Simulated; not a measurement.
**Ti3O: shifting one sublattice**

Aim: for Ti3O, map the energy as every O atom is pushed off its site.

Program: an electronic-structure code. Level of theory: DFT r2SCAN, scalar-relativistic, plane waves, PAW. These are calculated values, not measurements.

1 further run of the same task is left out (set aside as unsound or not needed).

### Step 1. The system as given

Symmetry: P6_3/mcm, No. 193, hexagonal system. Conventional cell: a = 5.129 Å, b = 5.129 Å, c = 4.854 Å, α = 90.00°, β = 90.00°, γ = 120.00°. Around Ti (site symmetry m2m) lie 2 O at 2.08 Å. O (site symmetry -3m) is surrounded by 6 Ti at 2.08 Å.

Structure file:

```cif
data_structure
_symmetry_space_group_name_H-M 'P6_3/mcm'
_symmetry_Int_Tables_number 193
_cell_length_a 5.1286
_cell_length_b 5.1286
_cell_length_c 4.8541
_cell_angle_alpha 90.000
_cell_angle_beta 90.000
_cell_angle_gamma 120.000
_cell_volume 110.57
loop_
_atom_site_label
_atom_site_type_symbol
_atom_site_symmetry_multiplicity
_atom_site_Wyckoff_symbol
_atom_site_fract_x
_atom_site_fract_y
_atom_site_fract_z
_atom_site_occupancy
Ti1 Ti 6 g 0.00000 0.67171 0.75000 1
O1 O 2 b 0.00000 0.00000 0.50000 1
```

It goes back to an entry of the Materials Project, which need not be the stable form.

It is the result of an earlier relaxation at this level (volume 13.82 Å³/atom; gap on the mesh: none (metal)).

### Step 2. The undisturbed cell

Input file input.yaml:

```yaml
crystal:
  lattice:
    - [5.1285676731, 0.0, 0.0]
    - [-2.5642838366, 4.4414698899, 0.0]
    - [0.0, 0.0, 4.8541069961]
  atoms:
    - { symbol: Ti, position: [0.0, 0.6717102446, 0.75] }
    - { symbol: Ti, position: [0.0, 0.3282897554, 0.25] }
    - { symbol: Ti, position: [0.6717102446, 0.0, 0.75] }
    - { symbol: Ti, position: [0.6717102446, 0.6717102446, 0.25] }
    - { symbol: Ti, position: [0.3282897554, 0.3282897554, 0.75] }
    - { symbol: Ti, position: [0.3282897554, 0.0, 0.25] }
    - { symbol: O, position: [0.0, 0.0, 0.5] }
    - { symbol: O, position: [0.0, 0.0, 0.0] }
basis:
  ecutwfc: 500
kpoints:
  mp_grid: { grid: [12, 12, 8] }
hamiltonian:
  xc: r2scan
scf:
  occupations: { method: gaussian, width: 0.15 }
output:
  forces: true
  stress: true
  eigenvalues: true
  write_density: true
  write_potential: true
  elf: true
  volumetric_format: npy
```

Started as:

```bash
> dft run input.yaml --threads 2 --pin off --max-ram 5120MiB --backend cpu --events-out ev --progress --plain --runs-dir out
```

What it wrote, cut to the lines that bear on the results:

```text
Warning: RAYON_NUM_THREADS=2 ignored (pool sized by the plan → 2); use --threads N
[...]
Pseudopotentials: kind: paw
Pseudopotential: Ti, paw, valence charge 12, recommended cutoff 500 eV (meta_gga), Ti.paw
Pseudopotential: O, paw, valence charge 6, recommended cutoff 500 eV (meta_gga), O.paw
Functional definition: r2SCAN
[...]
Crystal: 8 atoms, lattice volume = 110.569 Å³
Basis set: ecut = 500 eV, 2801 PW (Γ), exchange–correlation on 160×160×144 points (64 copies of the dense FFT grid, shifted against one another)
Bands: 51, of which v1, the nominal top of the filled ones, is band 42 counted from 1 (41 counted from 0)
Symmetry: 24 space group operations
Space group: P63/mcm (ITA 193), of the structure as read, at distance tolerance 4.8e-5 Å
k-points: 95 of 1152
[...]
SCF iter   1: F=—  HF=-16169.416315 eV  |F-HF|=—  |Δ(HF+E_count)|=         —  Δρ=2.14e-2  dr2=5.08e-1  dr2_τ=2.95e-1  ethr=1.77e-3  ⟨swp⟩=5.8  Hψ=18573  notcnv=0
[...]
SCF iter   8: F=-16169.623318 eV  HF=-16169.623318 eV  |F-HF|=4.77e-8  |Δ(HF+E_count)|=   5.89e-8  Δρ=6.85e-6  dr2=7.49e-8  dr2_τ=1.99e-9  ethr=1.19e-10  ⟨swp⟩=15.3  Hψ=29264  notcnv=0
[...]
SCF converged after 8 iterations
Free energy (F): -16169.623318 eV
[...]
E sigma→0 (E₀):  -16169.596824 eV
Entropy (-TS):   -0.052988 eV (-6.624 meV/atom)
Fermi energy:    14.301434 eV
[...]
--- Forces (eV/Å), atoms counted from 1 ---
  atom   1  Ti     0.00375961    -0.00651184     0.00000000
  atom   2  Ti    -0.00375961     0.00651184     0.00000000
  atom   3  Ti    -0.00751923    -0.00000000     0.00000000
  atom   4  Ti    -0.00375961    -0.00651184     0.00000000
  atom   5  Ti     0.00375961     0.00651184     0.00000000
  atom   6  Ti     0.00751923     0.00000000     0.00000000
  atom   7  O      0.00000000    -0.00000000    -0.00000000
  atom   8  O      0.00000000    -0.00000000    -0.00000000
[...]
--- Stress (GPa, compression-positive) ---
       -0.010961       0.000000       0.000000
        0.000000      -0.010961       0.000000
        0.000000       0.000000       0.084956
  P = ⅓ Tr σ = 0.0210 GPa (0.210 kbar)
--- Band table (eV; the first three rows and the last of 95) ---
[...]
```

Run time: 50 s. Hardware: 2 threads of Arm Neoverse V2, shared host; peak memory 0.91 GiB.

Density in a lattice plane of the grid's cell (edges 5.13 and 4.85 Å, at 0.000 of the third edge), which holds Ti and O.

Ten even steps from ' ' (0.17 e/Å³) to '@' (9.80 e/Å³):
```
**++::..                                  ..--++
::::..                        ..::::..      ..::
                          ..--++****--..        
                          ::++%%@@@@**--        
                          ::++%%@@@@**--        
                          ..--++****==..        
::::..                        ..::::..      ..::
**++::..                                  ..--++
##**--..                                  ..--**
**++--..                                  ..::++
::::..      ..::::..                        ..::
          ..==****++--..                        
          --**@@@@%%++::                        
          --**@@@@%%++::                        
          ..--****++--..                        
::::..      ..::::..                        ..::
**++--..                                  ..::++
##**==..                                  ..==**
```
Columns run along the first of these edges and rows up along the second, over one cell in 24 and 18 even steps from the bottom left corner. Atoms in the plane (fractional): Ti at (0.67, 0.75), Ti at (0.33, 0.25), O at (0.00, 0.50), O at (0.00, 0.00).

ELF in the same plane.

Values, 12 rows by 12 columns:
```
0.74 0.81 0.53 0.28 0.56 0.52 0.12 0.19 0.42 0.18 0.34 0.81
0.67 0.53 0.22 0.37 0.68 0.46 0.16 0.60 0.53 0.61 0.17 0.47
0.12 0.09 0.11 0.41 0.72 0.42 0.32 0.60 0.02 0.51 0.35 0.08
0.64 0.51 0.23 0.37 0.68 0.46 0.16 0.59 0.50 0.59 0.18 0.45
0.71 0.80 0.53 0.28 0.54 0.51 0.13 0.21 0.43 0.20 0.33 0.80
0.26 0.75 0.61 0.13 0.19 0.25 0.27 0.25 0.19 0.13 0.61 0.75
0.71 0.80 0.33 0.20 0.43 0.21 0.13 0.51 0.54 0.28 0.53 0.80
0.64 0.45 0.18 0.59 0.50 0.59 0.16 0.46 0.68 0.37 0.23 0.51
0.12 0.08 0.35 0.51 0.02 0.60 0.32 0.42 0.72 0.41 0.11 0.09
0.67 0.47 0.17 0.61 0.53 0.60 0.16 0.46 0.68 0.37 0.22 0.53
0.74 0.81 0.34 0.18 0.42 0.19 0.12 0.52 0.56 0.28 0.53 0.81
0.21 0.74 0.62 0.13 0.17 0.24 0.29 0.24 0.17 0.13 0.62 0.74
```
Columns run along the first of these edges and rows up along the second, over one cell in 12 and 12 even steps from the bottom left corner. Atoms in the plane (fractional): Ti at (0.67, 0.75), Ti at (0.33, 0.25), O at (0.00, 0.50), O at (0.00, 0.00).

Both are smooth fields of the valence electrons: close to the nuclei they are not physical.

Outside the cores ELF peaks at 0.82 in the shell around O, 0.6 Å from O; 0.74 between the atoms, 1.7 Å from Ti.

The reference gives a free energy of -16169.6233 eV, pressure 0.02 GPa, largest force 0.008 eV/Å and gap on the mesh none (metal).

### Step 3. Setting up shifting one sublattice

Every O atom is moved by x along the Cartesian unit vector (0.406, -0.703, 0.585); the cell and all other atoms stay fixed. 

### Step 4. At x = -0.200 Å

input.yaml: that of step 2 with these lines changed.

```diff
@@ -12,4 +12,4 @@
     - { symbol: Ti, position: [0.3282897554, 0.0, 0.25] }
-    - { symbol: O, position: [0.0, 0.0, 0.5] }
-    - { symbol: O, position: [0.0, 0.0, 0.0] }
+    - { symbol: O, position: [0.0, 0.0316360661, 0.4759084273] }
+    - { symbol: O, position: [0.0, 0.0316360661, -0.0240915727] }
 basis:
@@ -26,5 +26 @@
   eigenvalues: true
-  write_density: true
-  write_potential: true
-  elf: true
-  volumetric_format: npy
```

Started as:

```bash
> dft run input.yaml --threads 2 --pin off --max-ram 5120MiB --backend cpu --events-out ev --progress --plain --runs-dir out
```

What it wrote, cut to the lines that bear on the results:

```text
Warning: RAYON_NUM_THREADS=2 ignored (pool sized by the plan → 2); use --threads N
[...]
[... 4 set-up lines as earlier in the session ...]
[...]
Crystal: 8 atoms, lattice volume = 110.569 Å³
Basis set: ecut = 500 eV, 2801 PW (Γ), exchange–correlation on 160×160×144 points (64 copies of the dense FFT grid, shifted against one another)
Bands: 51, of which v1, the nominal top of the filled ones, is band 42 counted from 1 (41 counted from 0)
Symmetry: 2 space group operations
Space group: Cm (ITA 8), of the structure as read, at distance tolerance 4.8e-5 Å
k-points: 320 of 1152 (time reversal used)
[...]
SCF converged after 11 iterations
Free energy (F): -16169.094557 eV
[...]
E sigma→0 (E₀):  -16169.067356 eV
Entropy (-TS):   -0.054402 eV (-6.800 meV/atom)
Fermi energy:    14.306772 eV
[...]
--- Forces (eV/Å), atoms counted from 1 ---
  atom   1  Ti    -0.44441071     0.76974194    -0.18880214
  atom   2  Ti    -1.04267145     1.80595992    -0.79356753
  atom   3  Ti    -1.04025658     0.11599534    -0.53194518
  atom   4  Ti     0.05730700     0.40911381    -0.26187451
  atom   5  Ti     0.41967338     0.95888630    -0.53194518
  atom   6  Ti    -0.38295645     0.15492758    -0.26187451
  atom   7  O      1.29720201    -2.24681979     1.37106618
  atom   8  O      1.13611721    -1.96781274     1.19897586
[...]
--- Stress (GPa, compression-positive) ---
        2.362121      -0.300656       1.048155
       -0.300656       2.709289      -1.815459
        1.048155      -1.815458       2.638631
  P = ⅓ Tr σ = 2.5700 GPa (25.700 kbar)
--- Band table (eV; the first three rows and the last of 320) ---
[...]
```

It took 4 min on 2 threads of Arm Neoverse V2, shared host; peak memory 1.7 GiB.

### Step 5. At x = 0.150 Å

input.yaml: that of step 4 with these lines changed.

```diff
@@ -12,4 +12,4 @@
     - { symbol: Ti, position: [0.3282897554, 0.0, 0.25] }
-    - { symbol: O, position: [0.0, 0.0316360661, 0.4759084273] }
-    - { symbol: O, position: [0.0, 0.0316360661, -0.0240915727] }
+    - { symbol: O, position: [0.0, -0.0237270495, 0.5180686795] }
+    - { symbol: O, position: [0.0, -0.0237270495, 0.0180686795] }
 basis:
```

Started as:

```bash
> dft run input.yaml --threads 2 --pin off --max-ram 5120MiB --backend cpu --events-out ev --progress --plain --runs-dir out
```

What it wrote, cut to the lines that bear on the results:

```text
Warning: RAYON_NUM_THREADS=2 ignored (pool sized by the plan → 2); use --threads N
[...]
[... 4 set-up lines as earlier in the session ...]
[...]
Crystal: 8 atoms, lattice volume = 110.569 Å³
Basis set: ecut = 500 eV, 2801 PW (Γ), exchange–correlation on 160×160×144 points (64 copies of the dense FFT grid, shifted against one another)
Bands: 51, of which v1, the nominal top of the filled ones, is band 42 counted from 1 (41 counted from 0)
[... 2 set-up lines as earlier in the session ...]
k-points: 320 of 1152 (time reversal used)
[...]
SCF converged after 12 iterations
Free energy (F): -16169.329886 eV
[...]
E sigma→0 (E₀):  -16169.303041 eV
Entropy (-TS):   -0.053690 eV (-6.711 meV/atom)
Fermi energy:    14.304790 eV
[...]
--- Forces (eV/Å), atoms counted from 1 ---
  atom   1  Ti     0.70388416    -1.21916312     0.49744951
  atom   2  Ti     0.37076434    -0.64218267     0.16865763
  atom   3  Ti     0.33543256    -0.11952688     0.21696524
  atom   4  Ti    -0.26955899    -0.66785229     0.37113100
  atom   5  Ti    -0.06420296    -0.35025656     0.21696524
  atom   6  Ti     0.71315654    -0.10048122     0.37113100
  atom   7  O     -0.92826666     1.60780501    -0.95684254
  atom   8  O     -0.86121731     1.49167214    -0.88553735
[...]
--- Stress (GPa, compression-positive) ---
        1.318981      -0.167914       0.588902
       -0.167914       1.512871      -1.020008
        0.588902      -1.020008       1.506813
  P = ⅓ Tr σ = 1.4462 GPa (14.462 kbar)
--- Band table (eV; the first three rows and the last of 320) ---
[...]
```

Wall time 4.2 min (2 threads of Arm Neoverse V2, shared host); peak memory 1.7 GiB.

### Step 6. At x = -0.100 Å

input.yaml: that of step 5 with these lines changed.

```diff
@@ -12,4 +12,4 @@
     - { symbol: Ti, position: [0.3282897554, 0.0, 0.25] }
-    - { symbol: O, position: [0.0, -0.0237270495, 0.5180686795] }
-    - { symbol: O, position: [0.0, -0.0237270495, 0.0180686795] }
+    - { symbol: O, position: [0.0, 0.015818033, 0.4879542136] }
+    - { symbol: O, position: [0.0, 0.015818033, -0.0120457864] }
 basis:
@@ -26 +26,5 @@
   eigenvalues: true
+  write_density: true
+  write_potential: true
+  elf: true
+  volumetric_format: npy
```

Started as:

```bash
> dft run input.yaml --threads 2 --pin off --max-ram 5120MiB --backend cpu --events-out ev --progress --plain --runs-dir out
```

What it wrote:

```text
Warning: RAYON_NUM_THREADS=2 ignored (pool sized by the plan → 2); use --threads N
Engine: dft, aarch64-unknown-linux-gnu
[... 4 set-up lines as earlier in the session ...]
  parameter k0 = 0.174
  parameter k1 = 0.065
  parameter a1 = 4.9479
  exchange = r2scan_x(k0 = k0, k1 = k1, a1 = a1)
  correlation = r2scan_c
Crystal: 8 atoms, lattice volume = 110.569 Å³
Basis set: ecut = 500 eV, 2801 PW (Γ), exchange–correlation on 160×160×144 points (64 copies of the dense FFT grid, shifted against one another)
Bands: 51, of which v1, the nominal top of the filled ones, is band 42 counted from 1 (41 counted from 0)
[... 2 set-up lines as earlier in the session ...]
k-points: 320 of 1152 (time reversal used)
Non-local potential: Ti, projectors of the file, l = 0: 3, l = 1: 2, l = 2: 3, l = 3: 1
Non-local potential: O, projectors of the file, l = 0: 2, l = 1: 2, l = 2: 1
PAW form: soft (Blöchl's): semilocal exchange-correlation on the pseudo side does not see the compensation charge
PAW frozen core: Ti, regenerated for the run's functional (the file was generated under x = pbe(κ = 0.804, μ = 0.2195149727645171), c = pbe(β = 0.06672455060314922))
PAW frozen core: O, regenerated for the run's functional (the file was generated under x = pbe(κ = 0.804, μ = 0.2195149727645171), c = pbe(β = 0.06672455060314922))
PAW one-centre angular grid: Ti, 590 points (default); XC on 160 Gauss nodes
PAW one-centre angular grid: O, 302 points (default); XC on 160 Gauss nodes
Initial density: superposition of atomic densities (neutral atoms: chi_scale 0, normalization atom), corrected by the library's trained network
Initial wavefunctions: pseudopotential atomic-orbital guess
Functional: x = r2scan, c = r2scan; τ floored in thin density (d = 2e-4 eV/Å³)
SCF iter   1: F=—  HF=-16169.285561 eV  |F-HF|=—  |Δ(HF+E_count)|=         —  Δρ=2.14e-2  dr2=5.06e-1  dr2_τ=2.98e-1  ethr=1.77e-3  ⟨swp⟩=6.0  Hψ=63098  notcnv=0
preconditioner: auto → Kerker (q_TF=auto, 2.606 Å⁻¹)  [metal: Δε(μ)=0.002 eV  Ē_g=5.144 eV  σ=0.150 eV  W_gap=0.01  n_scr=28 (ndim 8)  ℏωp=20.0 eV  f_vac=0.000  D(μ)=4.77/eV (n_scr^D=40)]
SCF iter   2: F=—  HF=-16169.490702 eV  |F-HF|=—  |Δ(HF+E_count)|=   2.05e-1  Δρ=7.69e-3  dr2=5.38e-2  dr2_τ=7.74e-3  ethr=6.03e-4  ⟨swp⟩=2.0  Hψ=27186  notcnv=0  defer=334
SCF iter   3: F=—  HF=-16169.491352 eV  |F-HF|=—  |Δ(HF+E_count)|=   6.50e-4  Δρ=3.88e-3  dr2=1.13e-2  dr2_τ=9.82e-4  ethr=6.40e-5  ⟨swp⟩=2.0  Hψ=21154  notcnv=0  defer=334
SCF iter   4: F=—  HF=-16169.495699 eV  |F-HF|=—  |Δ(HF+E_count)|=   4.35e-3  Δρ=3.74e-3  dr2=2.66e-2  dr2_τ=1.15e-3  ethr=1.34e-5  ⟨swp⟩=2.0  Hψ=21553  notcnv=0  defer=334  recentre
SCF iter   5: F=—  HF=-16169.494100 eV  |F-HF|=—  |Δ(HF+E_count)|=   1.60e-3  Δρ=5.97e-4  dr2=4.24e-4  dr2_τ=1.89e-5  ethr=1.34e-5  ⟨swp⟩=2.0  Hψ=19231  notcnv=0  defer=334
SCF iter   6: F=—  HF=-16169.494209 eV  |F-HF|=—  |Δ(HF+E_count)|=   1.08e-4  Δρ=3.47e-4  dr2=1.34e-4  dr2_τ=8.82e-6  ethr=5.04e-7  ⟨swp⟩=2.0  Hψ=21893  notcnv=0  defer=334
SCF iter   7: F=—  HF=-16169.494189 eV  |F-HF|=—  |Δ(HF+E_count)|=   1.92e-5  Δρ=1.20e-4  dr2=1.84e-5  dr2_τ=7.82e-7  ethr=1.59e-7  ⟨swp⟩=2.0  Hψ=20929  notcnv=0  defer=334
SCF iter   8: F=—  HF=-16169.494164 eV  |F-HF|=—  |Δ(HF+E_count)|=   2.56e-5  Δρ=1.05e-4  dr2=2.36e-5  dr2_τ=9.82e-7  ethr=2.19e-8  ⟨swp⟩=2.0  Hψ=21738  notcnv=0  defer=334
SCF iter   9: F=—  HF=-16169.494162 eV  |F-HF|=—  |Δ(HF+E_count)|=   1.65e-6  Δρ=1.80e-5  dr2=3.37e-7  dr2_τ=1.69e-8  ethr=2.19e-8  ⟨swp⟩=2.0  Hψ=18503  notcnv=0  defer=334
SCF iter  10: F=—  HF=-16169.494162 eV  |F-HF|=—  |Δ(HF+E_count)|=   1.07e-7  Δρ=9.46e-6  dr2=1.70e-7  dr2_τ=6.88e-9  ethr=1.19e-10  ⟨swp⟩=15.7  Hψ=98075  notcnv=0
SCF iter  11: F=—  HF=-16169.494162 eV  |F-HF|=—  |Δ(HF+E_count)|=   4.07e-9  Δρ=9.67e-6  dr2=1.85e-7  dr2_τ=8.77e-9  ethr=1.19e-10  ⟨swp⟩=8.7  Hψ=87331  notcnv=0
```

Wall time 4.8 min (2 threads of Arm Neoverse V2, shared host).

The run hit its time limit, so its numbers aren't used.

### Step 7. All points together

```csv
point,energy above the reference (meV/cell),pressure (GPa),largest force (eV/Å)
x = -0.200 Å,528.8,2.6,2.93
x = 0.150 Å,293.4,1.4,2.09
```

### Step 8. Summary of results

```
         quantity                           value
  points finished                               2
costliest of them  528.8 meV/cell at x = -0.200 Å
```

These few points are not enough to trace the curve. The final runs have no spin polarisation, so a magnetic state may lie lower.
